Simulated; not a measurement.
# A point defect in TiAl3: Y on an Al site

Aim: make a Y on an Al site in a supercell of 20 atoms of TiAl3, relax it, and find its formation energy, moment and surroundings.

Method: DFT PBE, scalar-relativistic, plane waves, PAW.

1 further run of the same task is left out (set aside as unsound or not needed).

## 1. The system as given

Symmetry: I4/mmm, No. 139, tetragonal system. The conventional cell has a = 3.845 Å, b = 3.845 Å, c = 8.623 Å, α = 90.00°, β = 90.00°, γ = 90.00°. Ti (site symmetry 4/mmm) has 12 Al at 2.72 to 2.89 Å as nearest neighbours. Around Al (site symmetry 4/mmm) lie 4 Ti at 2.72 Å and 8 Al at 2.89 Å. Al (site symmetry -4m2) has 8 Al at 2.72 to 2.89 Å and 4 Ti at 2.89 Å as nearest neighbours.

As a file:

```cif
data_structure
_symmetry_space_group_name_H-M 'P 1'
_symmetry_Int_Tables_number 1
_cell_length_a 5.0972
_cell_length_b 5.0972
_cell_length_c 5.0972
_cell_angle_alpha 135.679
_cell_angle_beta 135.679
_cell_angle_gamma 64.477
_cell_volume 63.75
loop_
_atom_site_label
_atom_site_type_symbol
_atom_site_fract_x
_atom_site_fract_y
_atom_site_fract_z
_atom_site_occupancy
Ti1 Ti 0.00000 0.00000 0.00000 1
Al1 Al 0.50000 0.50000 0.00000 1
Al2 Al 0.75000 0.25000 0.50000 1
Al3 Al 0.25000 0.75000 0.50000 1
```

It goes back to an entry of the Materials Project, which need not be the stable form.

It is the result of an earlier relaxation at this level (volume 15.94 Å³/atom; gap on the mesh: none (metal)).

## 2. The perfect supercell

input.yaml

```yaml
crystal:
  lattice:
    - [5.7680202884, 1.9226734295, -4.311404796]
    - [-1.9226734295, 5.7680202884, 4.311404796]
    - [1.9226734295, -5.7680202884, 4.311404796]
  atoms:
    - { symbol: Ti, position: [0.4, 0.8, 0.6] }
    - { symbol: Ti, position: [0.6, 0.2, 0.4] }
    - { symbol: Ti, position: [0.0, 1.0, 0.0] }
    - { symbol: Ti, position: [0.8, 0.6, 0.2] }
    - { symbol: Ti, position: [0.2, 0.4, 0.8] }
    - { symbol: Al, position: [1.0, 0.5, 0.5] }
    - { symbol: Al, position: [0.2, 0.9, 0.3] }
    - { symbol: Al, position: [0.6, 0.7, 0.9] }
    - { symbol: Al, position: [0.4, 0.3, 0.1] }
    - { symbol: Al, position: [0.8, 0.1, 0.7] }
    - { symbol: Al, position: [0.1, 0.45, 0.15] }
    - { symbol: Al, position: [0.3, 0.85, 0.95] }
    - { symbol: Al, position: [0.7, 0.65, 0.55] }
    - { symbol: Al, position: [0.5, 0.25, 0.75] }
    - { symbol: Al, position: [0.9, 0.05, 0.35] }
    - { symbol: Al, position: [0.3, 0.35, 0.45] }
    - { symbol: Al, position: [0.5, 0.75, 0.25] }
    - { symbol: Al, position: [0.9, 0.55, 0.85] }
    - { symbol: Al, position: [0.7, 0.15, 0.05] }
    - { symbol: Al, position: [0.1, 0.95, 0.65] }
basis:
  ecutwfc: 420
  xc_grid: 2
kpoints:
  mp_grid: { grid: [7, 7, 7], shift: [0.0, 0.0, 0.0] }
hamiltonian:
  xc: pbe
scf:
  occupations: { method: gaussian, width: 0.1 }
output:
  forces: true
  stress: true
  eigenvalues: true
  write_density: true
  write_potential: true
  elf: true
  volumetric_format: npy
```

Command:

```sh
dft run input.yaml --threads 4 --pin off --max-ram 10240MiB --backend cpu --events-out ev --progress --plain --runs-dir out
```

What it wrote, cut to the lines that bear on the results:

```text
Warning: RAYON_NUM_THREADS=4 ignored (pool sized by the plan → 4); use --threads N
[...]
Pseudopotentials: kind: paw
Pseudopotential: Ti, paw, valence charge 12, recommended cutoff 420 eV (normal), Ti.paw
Pseudopotential: Al, paw, valence charge 3, recommended cutoff 420 eV (normal), Al.paw
Functional definition: PBE
[...]
Crystal: 20 atoms, lattice volume = 318.757 Å³
Basis set: ecut = 420 eV, 6339 PW (Γ), exchange–correlation on 100×100×100 points (8 copies of the dense FFT grid, shifted against one another)
Bands: 73, of which v1, the nominal top of the filled ones, is band 53 counted from 1 (52 counted from 0)
Symmetry: 40 space group operations
Space group: I4/mmm (ITA 139), of the structure as read, at distance tolerance 6.8e-5 Å
k-points: 52 of 343
[...]
SCF iter   1: F=—  HF=-20568.835349 eV  |F-HF|=—  |Δ(HF+E_count)|=         —  Δρ=3.21e-3  dr2=4.70e-2  ethr=1.77e-3  ⟨swp⟩=7.9  Hψ=18379  notcnv=0
[...]
SCF iter   6: F=-20568.829975 eV  HF=-20568.829975 eV  |F-HF|=3.42e-8  |Δ(HF+E_count)|=   1.79e-7  Δρ=4.63e-6  dr2=5.81e-8  ethr=9.52e-11  ⟨swp⟩=14.8  Hψ=24837  notcnv=0
[...]
SCF converged after 6 iterations
Free energy (F): -20568.829975 eV
[...]
E sigma→0 (E₀):  -20568.808371 eV
Entropy (-TS):   -0.043207 eV (-2.160 meV/atom)
Fermi energy:    9.491153 eV
[...]
--- Forces (eV/Å), atoms counted from 1 ---
  atom   1  Ti     0.00000000     0.00000000     0.00000000
  atom   2  Ti     0.00000000     0.00000000     0.00000000
  atom   3  Ti     0.00000000     0.00000000     0.00000000
  atom   4  Ti     0.00000000    -0.00000000     0.00000000
  atom   5  Ti     0.00000000     0.00000000     0.00000000
  atom   6  Al     0.00000000    -0.00000000    -0.00000000
  atom   7  Al     0.00000000    -0.00000000     0.00000000
  atom   8  Al     0.00000000    -0.00000000    -0.00000000
[...]
--- Stress (GPa, compression-positive) ---
       -0.022874       0.000000       0.000000
       -0.000000      -0.022874       0.000000
        0.000000       0.000000       0.007623
  P = ⅓ Tr σ = -0.0127 GPa (-0.127 kbar)
--- Band table (eV; the first three rows and the last of 52) ---
[...]
```

Wall time 28 s (4 threads of Intel Xeon at 2.70GHz, shared host); peak memory 1.5 GiB.

Density in a lattice plane of the grid's cell (edges 7.45 and 7.45 Å, at 0.000 of the third edge), which holds Ti and Al.

Values in e/Å³, 12 rows by 12 columns:
```
 3.31  0.35  0.18  0.20  0.20  0.21  0.23  0.15  0.19  0.22  0.23  1.89
 0.21  0.18  0.20  0.21  0.20  0.20  0.23  0.19  0.21  0.18  0.17  0.23
 0.21  0.20  0.21  0.23  0.20  0.18  0.21  0.20  0.15  0.14  0.18  0.22
 0.22  0.20  0.20  0.20  0.16  0.18  0.22  0.18  0.13  0.15  0.21  0.19
 0.22  0.21  0.20  0.18  0.18  0.23  0.15  0.14  0.18  0.20  0.19  0.15
 0.23  0.23  0.23  0.21  0.22  0.15  0.07  0.15  0.22  0.21  0.23  0.23
 0.22  0.15  0.19  0.20  0.18  0.14  0.15  0.23  0.18  0.18  0.20  0.21
 0.22  0.19  0.21  0.15  0.13  0.18  0.22  0.18  0.16  0.20  0.20  0.20
 0.21  0.22  0.18  0.14  0.15  0.20  0.21  0.18  0.20  0.23  0.21  0.20
 0.21  0.23  0.17  0.18  0.21  0.19  0.23  0.20  0.20  0.21  0.20  0.18
 3.31  1.89  0.23  0.22  0.19  0.15  0.23  0.21  0.20  0.20  0.18  0.35
10.21  3.31  0.21  0.21  0.22  0.22  0.23  0.22  0.22  0.21  0.21  3.31
```
Columns run along the first of these edges and rows up along the second, over one cell in 12 and 12 even steps from the bottom left corner. Atoms in the plane (fractional): Ti at (0.00, 0.00), Al at (0.50, 0.50).

ELF in the same plane.

Ten even steps from '0' (0.00) to '9' (0.70):
```
685147998899974358852487
631368998889951269862257
124789887788854578863222
568898765568887776665555
899987532247887644467888
999875311247886433468988
788864211379985433577534
788875334798533455775213
999987778971001688886447
999889889821412898898899
974468888610017987778999
731257755433589743357888
743577533458997311246888
988986433468874211357899
888876444678874223578999
555556667778886556789886
122236887545888778898742
675226896215998889986313
678425885347999889974158
048326898789998789862384
```
Columns run along the first of these edges and rows up along the second, over one cell in 24 and 20 even steps from the bottom left corner. Atoms in the plane (fractional): Ti at (0.00, 0.00), Al at (0.50, 0.50).

Both are smooth fields of the valence electrons: close to the nuclei they are not physical.

Maxima of ELF outside the ion cores: 0.70 on the Al–Al line, 1.4 Å from Al.

The supercell's rows, in vectors of the relaxed cell: 0 1 2; 2 0 1; -1 1 -1.

## 3. The defect cell

The atom at (0.000, 0.500, 0.500) of the supercell is replaced. The other atoms start on their ideal sites. Its neighbours are 4 Ti at 2.72 Å.

## 4. Relaxation at the host's cell

input.yaml, as its differences from that of step 2:

```diff
@@ -11,3 +11,3 @@
     - { symbol: Ti, position: [0.2, 0.4, 0.8] }
-    - { symbol: Al, position: [1.0, 0.5, 0.5] }
+    - { symbol: "Y", position: [1.0, 0.5, 0.5] }
     - { symbol: Al, position: [0.2, 0.9, 0.3] }
@@ -37,3 +37,3 @@
   forces: true
-  stress: true
+  stress: false
   eigenvalues: true
@@ -43 +43,5 @@
   volumetric_format: npy
+relax:
+  adjacent_minimum: "off"
+  f_tol: 0.025
+  max_steps: 45
```

Command:

```sh
dft run input.yaml --threads 4 --pin off --max-ram 10240MiB --backend cpu --events-out ev --progress --plain --runs-dir out
```

What it wrote, cut to the lines that bear on the results:

```text
Warning: RAYON_NUM_THREADS=4 ignored (pool sized by the plan → 4); use --threads N
[...]
[... 2 set-up lines as earlier in the session ...]
Pseudopotential: Y, paw, valence charge 11, recommended cutoff 420 eV (normal), Y.paw
[... 2 set-up lines as earlier in the session ...]
[...]
Crystal: 20 atoms, lattice volume = 318.757 Å³
Basis set: ecut = 420 eV, 6339 PW (Γ), exchange–correlation on 100×100×100 points (8 copies of the dense FFT grid, shifted against one another)
Bands: 77, of which v1, the nominal top of the filled ones, is band 57 counted from 1 (56 counted from 0)
Symmetry: 8 space group operations
Space group: I4/m (ITA 87), of the structure as read, at distance tolerance 6.8e-5 Å
k-points: 52 of 343
[...]
SCF iter   1: F=—  HF=-23877.919157 eV  |F-HF|=—  |Δ(HF+E_count)|=         —  Δρ=3.56e-3  dr2=6.17e-2  ethr=1.77e-3  ⟨swp⟩=6.8  Hψ=18811  notcnv=0
[...]
relax step   1: F+E_penalty+E_count = -23877.91451181 eV  Δ(F+E_penalty+E_count) = +0.000e0 eV  max|allowed force component| = 1.218e0 eV/Å  Δτ_max = 0.0000 Å  (6 SCF iters, dr2 threshold 1.56e-5 eV, accepted)
[...]
relax step   3: F+E_penalty+E_count = -23878.59889573 eV  Δ(F+E_penalty+E_count) = -5.726e-2 eV  max|allowed force component| = 1.187e-1 eV/Å  Δτ_max = 0.0251 Å  (6 SCF iters, dr2 threshold 1.06e-5 eV, accepted)
[...]
relax step   4: F+E_penalty+E_count = -23878.60349222 eV  Δ(F+E_penalty+E_count) = -4.596e-3 eV  max|allowed force component| = 8.998e-3 eV/Å  Δτ_max = 0.0145 Å  (6 SCF iters, dr2 threshold 1.18e-6 eV, accepted)
[...]
SCF iter   4: F=-23878.603492 eV  HF=-23878.603492 eV  |F-HF|=1.46e-11  |Δ(HF+E_count)|=  6.91e-11  Δρ=9.85e-8  dr2=3.67e-11  ethr=1.00e-12  ⟨swp⟩=1.0  Hψ=3417  notcnv=0
```

(Part 1 of 2 ends here.)
